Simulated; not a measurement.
# Na2Au: relaxation and properties, part 2 of 3

Aim: for Na2Au, relax cell and atoms and compute bands, density of states and charges.

DFT PBEsol, scalar-relativistic, plane waves, PAW. The steps go on from the part before.

## (3) Relaxing cell and atoms

The input, input.yaml:

```yaml
crystal:
  lattice:
    - [-3.7085, 3.7085, 2.761]
    - [3.7085, -3.7085, 2.761]
    - [3.7085, 3.7085, -2.761]
  atoms:
    - { symbol: Na, position: [0.658, 0.158, 0.816] }
    - { symbol: Na, position: [0.158, 0.342, 0.5] }
    - { symbol: Na, position: [0.342, 0.842, 0.184] }
    - { symbol: Na, position: [0.842, 0.658, 0.5] }
    - { symbol: Au, position: [0.25, 0.25, 0.0] }
    - { symbol: Au, position: [0.75, 0.75, 0.0] }
basis:
  ecutwfc: 420
kpoints:
  mp_grid: { grid: [8, 8, 8] }
hamiltonian:
  xc: pbesol
scf:
  occupations: { method: gaussian, width: 0.1 }
output:
  forces: true
  stress: true
  eigenvalues: true
  write_density: true
  write_potential: true
  elf: true
  volumetric_format: npy
relax:
  adjacent_minimum: "off"
  f_tol: 0.005
  max_steps: 80
  cell: { stress_tol: 0.05 }
```

Started as:

```console
$ dft run input.yaml --threads 2 --pin off --max-ram 5120MiB --backend cpu --events-out ev --progress --plain --runs-dir out
```

Standard output:

```text
Warning: RAYON_NUM_THREADS=2 ignored (pool sized by the plan → 2); use --threads N
Engine: dft, x86_64-unknown-linux-gnu
Pseudopotentials: kind: paw
Pseudopotential: Na, paw, valence charge 9, recommended cutoff 420 eV (normal), Na.paw
Pseudopotential: Au, paw, valence charge 19, recommended cutoff 420 eV (normal), Au.paw
Functional definition: PBEsol
  exchange = pbesol_x
  correlation = pbesol_c
Crystal: 6 atoms, lattice volume = 151.888 Å³
Basis set: ecut = 420 eV, 2977 PW (Γ), exchange–correlation on 80×80×80 points (8 copies of the dense FFT grid, shifted against one another)
Bands: 45, of which v1, the nominal top of the filled ones, is band 37 counted from 1 (36 counted from 0)
Symmetry: 16 space group operations
Space group: I4/mcm (ITA 140), of the structure as read, at distance tolerance 5.3e-5 Å
k-points: 59 of 512
Non-local potential: Na, projectors of the file, l = 0: 3, l = 1: 2, l = 2: 1
Non-local potential: Au, projectors of the file, l = 0: 3, l = 1: 2, l = 2: 2, l = 3: 1
PAW form: soft (Blöchl's): semilocal exchange-correlation on the pseudo side does not see the compensation charge
PAW frozen core: Na, regenerated for the run's functional, and the local potential with it (the file was generated under x = pbe(κ = 0.804, μ = 0.2195149727645171), c = pbe(β = 0.06672455060314922))
PAW frozen core: Au, regenerated for the run's functional, and the local potential with it (the file was generated under x = pbe(κ = 0.804, μ = 0.2195149727645171), c = pbe(β = 0.06672455060314922))
PAW one-centre angular grid: Na, 110 points (default); XC on 64 Gauss nodes
PAW one-centre angular grid: Au, 590 points (default); XC on 64 Gauss nodes
Initial density: superposition of atomic densities (neutral atoms: chi_scale 0, normalization atom), corrected by the library's trained network
Initial wavefunctions: pseudopotential atomic-orbital guess
Functional: x = pbesol(κ = 0.804, μ = 0.12345679012345678), c = pbesol(β = 0.046)
SCF iter   1: F=—  HF=-31918.898642 eV  |F-HF|=—  |Δ(HF+E_count)|=         —  Δρ=2.73e-3  dr2=1.60e-2  ethr=1.77e-3  ⟨swp⟩=7.6  Hψ=10083  notcnv=0  defer=14
preconditioner: auto → Kerker (q_TF=auto, 2.420 Å⁻¹)  [metal: Δε(μ)=0.016 eV  Ē_g=6.978 eV  σ=0.100 eV  W_gap=0.09  n_scr=38 (ndim 8)  ℏωp=15.4 eV  f_vac=0.000  D(μ)=2.79/eV (n_scr^D=16)]
SCF iter   2: F=—  HF=-31918.896205 eV  |F-HF|=—  |Δ(HF+E_count)|=   2.44e-3  Δρ=1.32e-3  dr2=7.76e-3  ethr=2.16e-5  ⟨swp⟩=2.4  Hψ=4667  notcnv=0  defer=15
SCF iter   3: F=—  HF=-31918.894534 eV  |F-HF|=—  |Δ(HF+E_count)|=   1.67e-3  Δρ=4.65e-4  dr2=1.66e-3  ethr=1.05e-5  ⟨swp⟩=1.8  Hψ=2593  notcnv=0  defer=15
SCF iter   4: F=—  HF=-31918.894148 eV  |F-HF|=—  |Δ(HF+E_count)|=   3.87e-4  Δρ=1.65e-4  dr2=4.83e-5  ethr=2.24e-6  ⟨swp⟩=2.0  Hψ=3107  notcnv=0  defer=15
SCF iter   5: F=—  HF=-31918.894158 eV  |F-HF|=—  |Δ(HF+E_count)|=   1.07e-5  Δρ=6.40e-5  dr2=9.58e-6  ethr=6.53e-8  ⟨swp⟩=2.4  Hψ=3872  notcnv=0  defer=15
SCF iter   6: F=—  HF=-31918.894157 eV  |F-HF|=—  |Δ(HF+E_count)|=   8.80e-7  Δρ=1.55e-5  dr2=5.15e-7  ethr=1.29e-8  ⟨swp⟩=2.0  Hψ=3284  notcnv=0  defer=15
SCF iter   7: F=-31918.894157 eV  HF=-31918.894157 eV  |F-HF|=1.75e-8  |Δ(HF+E_count)|=   7.02e-9  Δρ=5.28e-6  dr2=5.56e-8  ethr=1.35e-10  ⟨swp⟩=13.1  Hψ=17983  notcnv=0
SCF 1 converged in 7 iterations: F = -31918.894157 eV  dr2 = 5.56e-8
relax step   1: F+E_penalty+E_count = -31918.89415745 eV  Δ(F+E_penalty+E_count) = +0.000e0 eV  max|allowed force component| = 2.026e-1 eV/Å  Δτ_max = 0.0000 Å  P = -1.100 GPa  Ω = 151.888 Å³  (7 SCF iters, dr2 threshold 1.00e-7 eV, accepted)
Crystal: 6 atoms, lattice volume = 148.438 Å³
Basis set: ecut = 420 eV, 2889 PW (Γ), exchange–correlation on 80×80×80 points (8 copies of the dense FFT grid, shifted against one another)
Initial density: handed on by an earlier stage of this run
Initial wavefunctions: those handed on with the density
iter 1 solved again at ethr=9.39e-5 eV; its pass at ethr=3.10e-3 eV (dr2=6.95e-2 eV) is discarded
SCF iter   1: F=—  HF=-31919.004834 eV  |F-HF|=—  |Δ(HF+E_count)|=         —  Δρ=7.70e-3  dr2=7.16e-2  ethr=9.39e-5  ⟨swp⟩=1.2  Hψ=11711  notcnv=0
preconditioner: auto → Kerker (q_TF=auto, 2.429 Å⁻¹)  [metal: Δε(μ)=0.024 eV  Ē_g=7.049 eV  σ=0.100 eV  W_gap=0.13  n_scr=38 (ndim 8)  ℏωp=15.5 eV  f_vac=0.000  D(μ)=2.74/eV (n_scr^D=16)]
SCF iter   2: F=—  HF=-31918.984209 eV  |F-HF|=—  |Δ(HF+E_count)|=   2.06e-2  Δρ=4.29e-3  dr2=2.72e-2  ethr=9.39e-5  ⟨swp⟩=1.0  Hψ=2655  notcnv=0
SCF iter   3: F=—  HF=-31918.972711 eV  |F-HF|=—  |Δ(HF+E_count)|=   1.15e-2  Δρ=7.50e-4  dr2=2.45e-3  ethr=3.68e-5  ⟨swp⟩=2.1  Hψ=4022  notcnv=0
SCF iter   4: F=—  HF=-31918.972012 eV  |F-HF|=—  |Δ(HF+E_count)|=   6.99e-4  Δρ=3.73e-4  dr2=4.92e-4  ethr=3.31e-6  ⟨swp⟩=2.6  Hψ=3980  notcnv=0
SCF iter   5: F=—  HF=-31918.971941 eV  |F-HF|=—  |Δ(HF+E_count)|=   7.15e-5  Δρ=1.08e-4  dr2=2.77e-5  ethr=6.65e-7  ⟨swp⟩=1.7  Hψ=2719  notcnv=0
SCF iter   6: F=—  HF=-31918.971943 eV  |F-HF|=—  |Δ(HF+E_count)|=   1.85e-6  Δρ=3.99e-5  dr2=2.87e-6  ethr=3.74e-8  ⟨swp⟩=2.0  Hψ=4134  notcnv=0
SCF iter   7: F=-31918.971943 eV  HF=-31918.971943 eV  |F-HF|=1.66e-7  |Δ(HF+E_count)|=   1.73e-7  Δρ=1.50e-5  dr2=3.83e-7  ethr=8.11e-10  ⟨swp⟩=10.6  Hψ=20639  notcnv=0
SCF 2 converged in 7 iterations: F = -31918.971943 eV  dr2 = 3.83e-7
relax step   2: F+E_penalty+E_count = -31918.97194260 eV  Δ(F+E_penalty+E_count) = -7.779e-2 eV  max|allowed force component| = 9.238e-2 eV/Å  Δτ_max = 0.0724 Å  P = -0.338 GPa  Ω = 148.438 Å³  energy of the carried Pulay correction = +2.499e-4 eV  (7 SCF iters, dr2 threshold 6.00e-7 eV, accepted)
Crystal: 6 atoms, lattice volume = 146.747 Å³
Basis set: ecut = 420 eV, 2865 PW (Γ), exchange–correlation on 80×80×80 points (8 copies of the dense FFT grid, shifted against one another)
iter 1 solved again at ethr=6.70e-5 eV; its pass at ethr=3.10e-3 eV (dr2=4.96e-2 eV) is discarded
SCF iter   1: F=—  HF=-31919.019156 eV  |F-HF|=—  |Δ(HF+E_count)|=         —  Δρ=6.70e-3  dr2=5.08e-2  ethr=6.70e-5  ⟨swp⟩=1.2  Hψ=11714  notcnv=0
preconditioner: auto → Kerker (q_TF=auto, 2.434 Å⁻¹)  [metal: Δε(μ)=0.018 eV  Ē_g=7.172 eV  σ=0.100 eV  W_gap=0.10  n_scr=34 (ndim 8)  ℏωp=15.6 eV  f_vac=0.000  D(μ)=2.35/eV (n_scr^D=12)]
SCF iter   2: F=—  HF=-31919.004865 eV  |F-HF|=—  |Δ(HF+E_count)|=   1.43e-2  Δρ=3.82e-3  dr2=2.17e-2  ethr=6.70e-5  ⟨swp⟩=1.0  Hψ=2655  notcnv=0
SCF iter   3: F=—  HF=-31918.995385 eV  |F-HF|=—  |Δ(HF+E_count)|=   9.48e-3  Δρ=6.29e-4  dr2=1.37e-3  ethr=2.94e-5  ⟨swp⟩=2.0  Hψ=4004  notcnv=0
SCF iter   4: F=—  HF=-31918.995098 eV  |F-HF|=—  |Δ(HF+E_count)|=   2.87e-4  Δρ=3.20e-4  dr2=3.72e-4  ethr=1.85e-6  ⟨swp⟩=2.5  Hψ=3940  notcnv=0
SCF iter   5: F=—  HF=-31918.995039 eV  |F-HF|=—  |Δ(HF+E_count)|=   5.86e-5  Δρ=8.75e-5  dr2=1.80e-5  ethr=5.03e-7  ⟨swp⟩=1.8  Hψ=2724  notcnv=0
SCF iter   6: F=—  HF=-31918.995044 eV  |F-HF|=—  |Δ(HF+E_count)|=   4.52e-6  Δρ=2.47e-5  dr2=1.33e-6  ethr=2.43e-8  ⟨swp⟩=2.8  Hψ=4146  notcnv=0
SCF iter   7: F=-31918.995044 eV  HF=-31918.995044 eV  |F-HF|=2.72e-8  |Δ(HF+E_count)|=   4.15e-7  Δρ=7.48e-6  dr2=7.36e-8  ethr=8.11e-10  ⟨swp⟩=10.3  Hψ=17415  notcnv=0
SCF 3 converged in 7 iterations: F = -31918.995044 eV  dr2 = 7.36e-8
  Residual-converged pass: ⟨swp⟩=1.0  Hψ=2892  notcnv=0  max |occ|·‖R‖ = 7.1e-9 eV (tolerance 1.0e-8 eV)  dr2=7.36e-8  dr2_onsite=1.81e-8  max |Δocc| = 9.0e-11
relax step   3: F+E_penalty+E_count = -31918.99504432 eV  Δ(F+E_penalty+E_count) = -2.310e-2 eV  max|allowed force component| = 8.217e-3 eV/Å  Δτ_max = 0.0657 Å  P = +0.104 GPa  Ω = 146.747 Å³  energy of the carried Pulay correction = +3.745e-4 eV  (7 SCF iters, dr2 threshold 6.00e-7 eV, accepted)
Crystal: 6 atoms, lattice volume = 147.399 Å³
Basis set: ecut = 420 eV, 2881 PW (Γ), exchange–correlation on 80×80×80 points (8 copies of the dense FFT grid, shifted against one another)
iter 1 solved again at ethr=4.31e-6 eV; its pass at ethr=3.10e-3 eV (dr2=3.19e-3 eV) is discarded
SCF iter   1: F=—  HF=-31918.996696 eV  |F-HF|=—  |Δ(HF+E_count)|=         —  Δρ=1.26e-3  dr2=3.42e-3  ethr=4.31e-6  ⟨swp⟩=2.2  Hψ=10960  notcnv=0
preconditioner: auto → Kerker (q_TF=auto, 2.432 Å⁻¹)  [metal: Δε(μ)=0.008 eV  Ē_g=7.165 eV  σ=0.100 eV  W_gap=0.04  n_scr=34 (ndim 8)  ℏωp=15.6 eV  f_vac=0.001  D(μ)=2.25/eV (n_scr^D=12)]
SCF iter   2: F=—  HF=-31918.995974 eV  |F-HF|=—  |Δ(HF+E_count)|=   7.23e-4  Δρ=6.91e-4  dr2=1.18e-3  ethr=4.31e-6  ⟨swp⟩=1.0  Hψ=2655  notcnv=0
SCF iter   3: F=—  HF=-31918.995578 eV  |F-HF|=—  |Δ(HF+E_count)|=   3.96e-4  Δρ=1.63e-4  dr2=1.53e-4  ethr=1.59e-6  ⟨swp⟩=1.9  Hψ=3020  notcnv=0
SCF iter   4: F=—  HF=-31918.995533 eV  |F-HF|=—  |Δ(HF+E_count)|=   4.46e-5  Δρ=8.02e-5  dr2=1.68e-5  ethr=2.07e-7  ⟨swp⟩=2.2  Hψ=3298  notcnv=0
SCF iter   5: F=—  HF=-31918.995538 eV  |F-HF|=—  |Δ(HF+E_count)|=   5.05e-6  Δρ=2.69e-5  dr2=1.29e-6  ethr=2.28e-8  ⟨swp⟩=2.1  Hψ=3517  notcnv=0
SCF iter   6: F=—  HF=-31918.995538 eV  |F-HF|=—  |Δ(HF+E_count)|=   5.26e-8  Δρ=7.43e-6  dr2=1.38e-7  ethr=1.75e-9  ⟨swp⟩=2.1  Hψ=4731  notcnv=0
SCF iter   7: F=-31918.995538 eV  HF=-31918.995538 eV  |F-HF|=8.20e-9  |Δ(HF+E_count)|=   5.30e-9  Δρ=3.53e-6  dr2=1.90e-8  ethr=1.38e-10  ⟨swp⟩=7.7  Hψ=14572  notcnv=0
SCF 4 converged in 7 iterations: F = -31918.995538 eV  dr2 = 1.90e-8
relax step   4: F+E_penalty+E_count = -31918.99553827 eV  Δ(F+E_penalty+E_count) = -4.940e-4 eV  max|allowed force component| = 3.482e-4 eV/Å  Δτ_max = 0.0109 Å  P = -0.007 GPa  Ω = 147.399 Å³  energy of the carried Pulay correction = +3.262e-4 eV  (7 SCF iters, dr2 threshold 1.02e-7 eV, accepted)
Initial wavefunctions: pseudopotential atomic-orbital guess (no wavefunctions were taken with the density)
iter 1 solved again at ethr=1.08e-7 eV; its pass at ethr=3.10e-3 eV (dr2=7.99e-5 eV) is discarded
SCF iter   1: F=—  HF=-31918.995184 eV  |F-HF|=—  |Δ(HF+E_count)|=         —  Δρ=6.51e-5  dr2=4.44e-7  ethr=1.08e-7  ⟨swp⟩=3.1  Hψ=16238  notcnv=0
preconditioner: auto → Kerker (q_TF=auto, 2.432 Å⁻¹)  [metal: Δε(μ)=0.030 eV  Ē_g=7.137 eV  σ=0.100 eV  W_gap=0.17  n_scr=34 (ndim 8)  ℏωp=15.6 eV  f_vac=0.001  D(μ)=2.26/eV (n_scr^D=12)]
SCF iter   2: F=—  HF=-31918.995181 eV  |F-HF|=—  |Δ(HF+E_count)|=   3.59e-6  Δρ=3.31e-5  dr2=1.17e-7  ethr=6.00e-10  ⟨swp⟩=2.5  Hψ=4678  notcnv=0
SCF iter   3: F=—  HF=-31918.995174 eV  |F-HF|=—  |Δ(HF+E_count)|=   6.40e-6  Δρ=2.36e-6  dr2=2.93e-9  ethr=1.58e-10  ⟨swp⟩=2.0  Hψ=4833  notcnv=0
SCF iter   4: F=—  HF=-31918.995174 eV  |F-HF|=—  |Δ(HF+E_count)|=   1.76e-8  Δρ=5.67e-7  dr2=8.25e-10  ethr=3.97e-12  ⟨swp⟩=2.0  Hψ=4780  notcnv=0
SCF iter   5: F=—  HF=-31918.995174 eV  |F-HF|=—  |Δ(HF+E_count)|=  6.55e-11  Δρ=1.85e-7  dr2=1.20e-10  ethr=1.11e-12  ⟨swp⟩=1.9  Hψ=2728  notcnv=0
SCF iter   6: F=-31918.995174 eV  HF=-31918.995174 eV  |F-HF|=2.18e-11  |Δ(HF+E_count)|=    0.00e0  Δρ=6.76e-8  dr2=9.54e-12  ethr=1.00e-12  ⟨swp⟩=6.3  Hψ=11166  notcnv=0
SCF 5 converged in 6 iterations: F = -31918.995174 eV  dr2 = 9.54e-12
relax step   5: F+E_penalty+E_count = -31918.99517410 eV  Δ(F+E_penalty+E_count) = +3.642e-4 eV  max|allowed force component| = 3.646e-4 eV/Å  Δτ_max = 0.0000 Å  P = -0.005 GPa  Ω = 147.399 Å³  stress off target by 5.68e-3 GPa  SCF on the basis re-selected at this cell (its energy is not comparable with the rows above)  (6 SCF iters)
basis re-selected at this cell: Δ(F+E_penalty+E_count) = +3.642e-4 eV, ΔP = +0.003 GPa vs the last step (what re-selecting the basis moved, of the pressure what is left beyond the Pulay correction that the steps carried, after the strain that the cell walked since its last selection, with what the two solves' SCF thresholds leave and, on support functions, any second-order correction that the steps lacked; it is no measure of the basis error at this ecutwfc). This SCF's stress stands 5.68e-3 GPa from its target on what of the cell is left free (relax.cell.stress_tol is 5.00e-2 GPa) and its largest allowed force component is 3.65e-4 eV/Å (relax.f_tol is 5.00e-3 eV/Å): within both
SCF converged after 6 iterations
Free energy (F): -31918.995174 eV
Harris-Foulkes:  -31918.995174 eV  (|F-HF|=2.18e-11)
Internal energy: -31918.983849 eV  (E = F + TS)
E sigma→0 (E₀):  -31918.989512 eV
Entropy (-TS):   -0.011325 eV (-1.887 meV/atom)
Fermi energy:    6.749021 eV
--- Per-component energies (eV) ---
  E_band       = -1700.589814
  E_kinetic    = 1694.801205
  E_local      = -11460.216427  (includes V_loc(G=0)·N_el)
  E_nonlocal   = 615.794432
  E_hartree    = 4540.030739
  E_xc         = -606.546000
  E_vxc        = -747.480239  (∫ρ·V_xc dr)
  E_paw        = -20144.469957  (= ΣΔE_a)
  E_vpaw       = -883.552812  (= ΣTr[D̂ρ^β])
  E_aug_tail   = 0.002649  (compensation charges beyond the density's cutoff)
  E_ewald      = -6559.218224
  E_core_change = 0.837733  (= ΣΔE_core)
  E_smearing   = -0.011325  (= −TS)
  E_closure    = 0.000000  (closes the sum)
  Σ components = -31918.995174   (vs F -31918.995174, Δ=0.00e0)
--- Forces (eV/Å), atoms counted from 1 ---
  atom   1  Na    -0.00036459    -0.00036459     0.00000000
  atom   2  Na     0.00036459    -0.00036459     0.00000000
  atom   3  Na     0.00036459     0.00036459     0.00000000
  atom   4  Na    -0.00036459     0.00036459    -0.00000000
  atom   5  Au    -0.00000000    -0.00000000     0.00000000
  atom   6  Au    -0.00000000    -0.00000000     0.00000000
  max |Σ_I F_I| component: 3.90e-18 eV/Å
--- Stress (GPa, compression-positive) ---
       -0.005685      -0.000000       0.000000
       -0.000000      -0.005685       0.000000
        0.000000       0.000000      -0.002669
  P = ⅓ Tr σ = -0.0047 GPa (-0.047 kbar)
--- Band table (eV; the first three rows and the last of 59) ---
  k-point 0: bands = ["-98.7122", "-98.7051", "-50.1928", "-50.0901", "-50.0901", "-50.0745", "-50.0745", "-50.0166", "-45.4171", "-45.4148", "-45.4101", "-45.4101", "-17.5577", "-17.5577", "-17.5482", "-17.5432", "-17.5171", "-17.5171", "-17.5063", "-17.4888", "-17.4686", "-17.4686", "-17.4617", "-17.4568", "0.2280", "1.7333", "1.8291", "1.8291", "2.4193", "2.6587", "2.9986", "3.0365", "3.5334", "3.9083", "3.9083", "7.5187", "7.5428", "7.5428", "8.1037", "8.8596", "9.5261", "9.5261", "9.9709", "10.6991", "12.0496"]
  k-point 1: bands = ["-98.7122", "-98.7051", "-50.1928", "-50.0901", "-50.0901", "-50.0745", "-50.0745", "-50.0166", "-45.4170", "-45.4148", "-45.4102", "-45.4101", "-17.5582", "-17.5578", "-17.5472", "-17.5433", "-17.5175", "-17.5169", "-17.5053", "-17.4893", "-17.4694", "-17.4690", "-17.4614", "-17.4570", "0.2551", "1.7819", "1.8267", "1.8401", "2.4335", "2.6468", "3.0031", "3.0281", "3.5134", "3.9083", "3.9084", "6.4849", "7.6208", "8.0268", "8.3601", "8.6983", "9.2692", "9.8987", "10.2155", "11.1089", "11.7348"]
  k-point 2: bands = ["-98.7122", "-98.7051", "-50.1928", "-50.0901", "-50.0901", "-50.0745", "-50.0745", "-50.0166", "-45.4166", "-45.4149", "-45.4104", "-45.4101", "-17.5595", "-17.5581", "-17.5461", "-17.5416", "-17.5193", "-17.5164", "-17.5027", "-17.4907", "-17.4712", "-17.4700", "-17.4607", "-17.4573", "0.3187", "1.8207", "1.8671", "1.9197", "2.4835", "2.6186", "3.0059", "3.0140", "3.4692", "3.9083", "3.9086", "5.4659", "7.7697", "7.9145", "8.5155", "8.8765", "8.8960", "10.5558", "10.6826", "11.3273", "11.6618"]
  k-point 58: bands = ["-98.7122", "-98.7051", "-50.1929", "-50.0901", "-50.0901", "-50.0745", "-50.0745", "-50.0166", "-45.4151", "-45.4151", "-45.4109", "-45.4106", "-17.5726", "-17.5482", "-17.5436", "-17.5291", "-17.5291", "-17.5190", "-17.4958", "-17.4958", "-17.4863", "-17.4614", "-17.4614", "-17.4572", "0.5002", "1.8957", "1.8957", "2.4209", "2.6741", "2.8044", "2.9321", "3.0481", "3.2377", "3.9085", "3.9085", "5.4028", "5.4028", "6.7291", "6.9365", "7.7916", "11.6007", "11.6007", "12.1121", "12.2794", "13.8124"]
--- Relaxed structure (4 steps of the walk, 4 accepted, 1 SCFs on fresh bases) ---
  F+E_penalty+E_count = -31918.99517410 eV   max|allowed force component| = 3.646e-4 eV/Å   (the final SCF, on the basis selected at the relaxed cell)
  cell:  # Å, volume = 147.3994 Å³
    - [-3.6406198981864812, 3.6406198981864812, 2.780258285410959]
    - [3.6406198981864812, -3.6406198981864812, 2.780258285410959]
    - [3.6406198981864812, 3.6406198981864812, -2.780258285410959]
  atoms:
    - { symbol: Na, position: [0.6722007472537084, 0.17220074725370849, 0.8444014945074166] }
    - { symbol: Na, position: [0.1722007472537084, 0.3277992527462916, 0.5] }
    - { symbol: Na, position: [0.32779925274629157, 0.8277992527462916, 0.1555985054925832] }
    - { symbol: Na, position: [0.8277992527462917, 0.6722007472537085, 0.5] }
    - { symbol: Au, position: [0.25, 0.25, -3.3133678364574305e-19] }
    - { symbol: Au, position: [0.75, 0.75, -3.3133678364574305e-19] }
```

It took 2.2 min on 2 threads of Intel Xeon at 2.50GHz (Skylake/Cascade Lake), shared host; peak memory 0.65 GiB.

Step by step:

```
step  energy from step 1 (eV/cell)  largest force component (eV/Å)  pressure (GPa)  volume (Å³)
   1                        0.0000                          0.2026           -1.10       151.89
   2                       -0.0778                          0.0924           -0.34       148.44
   3                       -0.1009                          0.0082            0.10       146.75
   4                       -0.1014                          0.0003           -0.01       147.40
   5                       -0.1010                          0.0004            0.00       147.40
```

Step 1 is the start. Step 5 repeats the geometry before it on a plane-wave basis chosen anew for that cell, so its energy need not be comparable with the rows above.

Lengths and angles in the start's conventional setting:

|  | before | after | change |
| --- | --- | --- | --- |
| a (Å) | 7.417 | 7.281 | -1.8 % |
| b (Å) | 7.417 | 7.281 | -1.8 % |
| c (Å) | 5.522 | 5.561 | +0.7 % |
| volume (Å³/atom) | 25.31 | 24.57 | -3.0 % |
| shortest distance (Å) | 2.761 | 2.780 | +0.7 % |
| space group (0.01 Å) | I4/mcm | I4/mcm | same |

Forces and stress were held to the start's 16 operations: a distortion of lower symmetry was not tested.

The maps below are laid out on this run's own conventional cell (a, b, c = 7.281, 7.281, 5.561 Å).

Density in a lattice plane of the grid's cell (edges 7.28 and 7.28 Å, at 0.000 of the third edge), which holds Na.

Ten even steps from '0' (0.03 e/Å³) to '9' (16.98 e/Å³):
```
000000000000000000000000
000000000000000121000000
000000000000000597100000
000000000000000596100000
000011000000000011000000
000596100000000000000000
000597100000000000000000
000121000000000000000000
000000000000000000000000
000000000000000000000000
000000000000000000000000
000000000000000000012100
000000000000000000179500
000000000000000000169500
000000011000000000011000
000000169500000000000000
000000179500000000000000
000000012100000000000000
000000000000000000000000
000000000000000000000000
```
Columns run along the first of these edges and rows up along the second, over one cell in 24 and 20 even steps from the bottom left corner. Atoms in the plane (fractional): Na at (0.17, 0.67), Na at (0.33, 0.17), Na at (0.83, 0.33), Na at (0.67, 0.83).

ELF in the same plane.

Ten even steps from '0' (0.02) to '9' (0.60):
```
444443222244100131003444
444433233442005999501344
432100012331019847920244
310011000231018857920133
003899500132003899500132
018857920133310011000231
019847920244432100012331
005999501344444433233442
100131003444444443222244
420000024444444442000002
144222234444444430013100
024433233444444310599950
013321000123444202974891
013200011001333102975881
023100599830023100599830
333102975881013200011001
444202974891013321000123
444310599950024433233444
444430013100144222234444
444442000002420000024444
```
Columns run along the first of these edges and rows up along the second, over one cell in 24 and 20 even steps from the bottom left corner. Atoms in the plane (fractional): Na at (0.17, 0.67), Na at (0.33, 0.17), Na at (0.83, 0.33), Na at (0.67, 0.83).

Both are smooth fields of the valence electrons: close to the nuclei they are not physical.

Maxima of ELF outside the ion cores: 0.46 between the atoms, 2.3 Å from Na.

(Continued in part 3 of 3.)
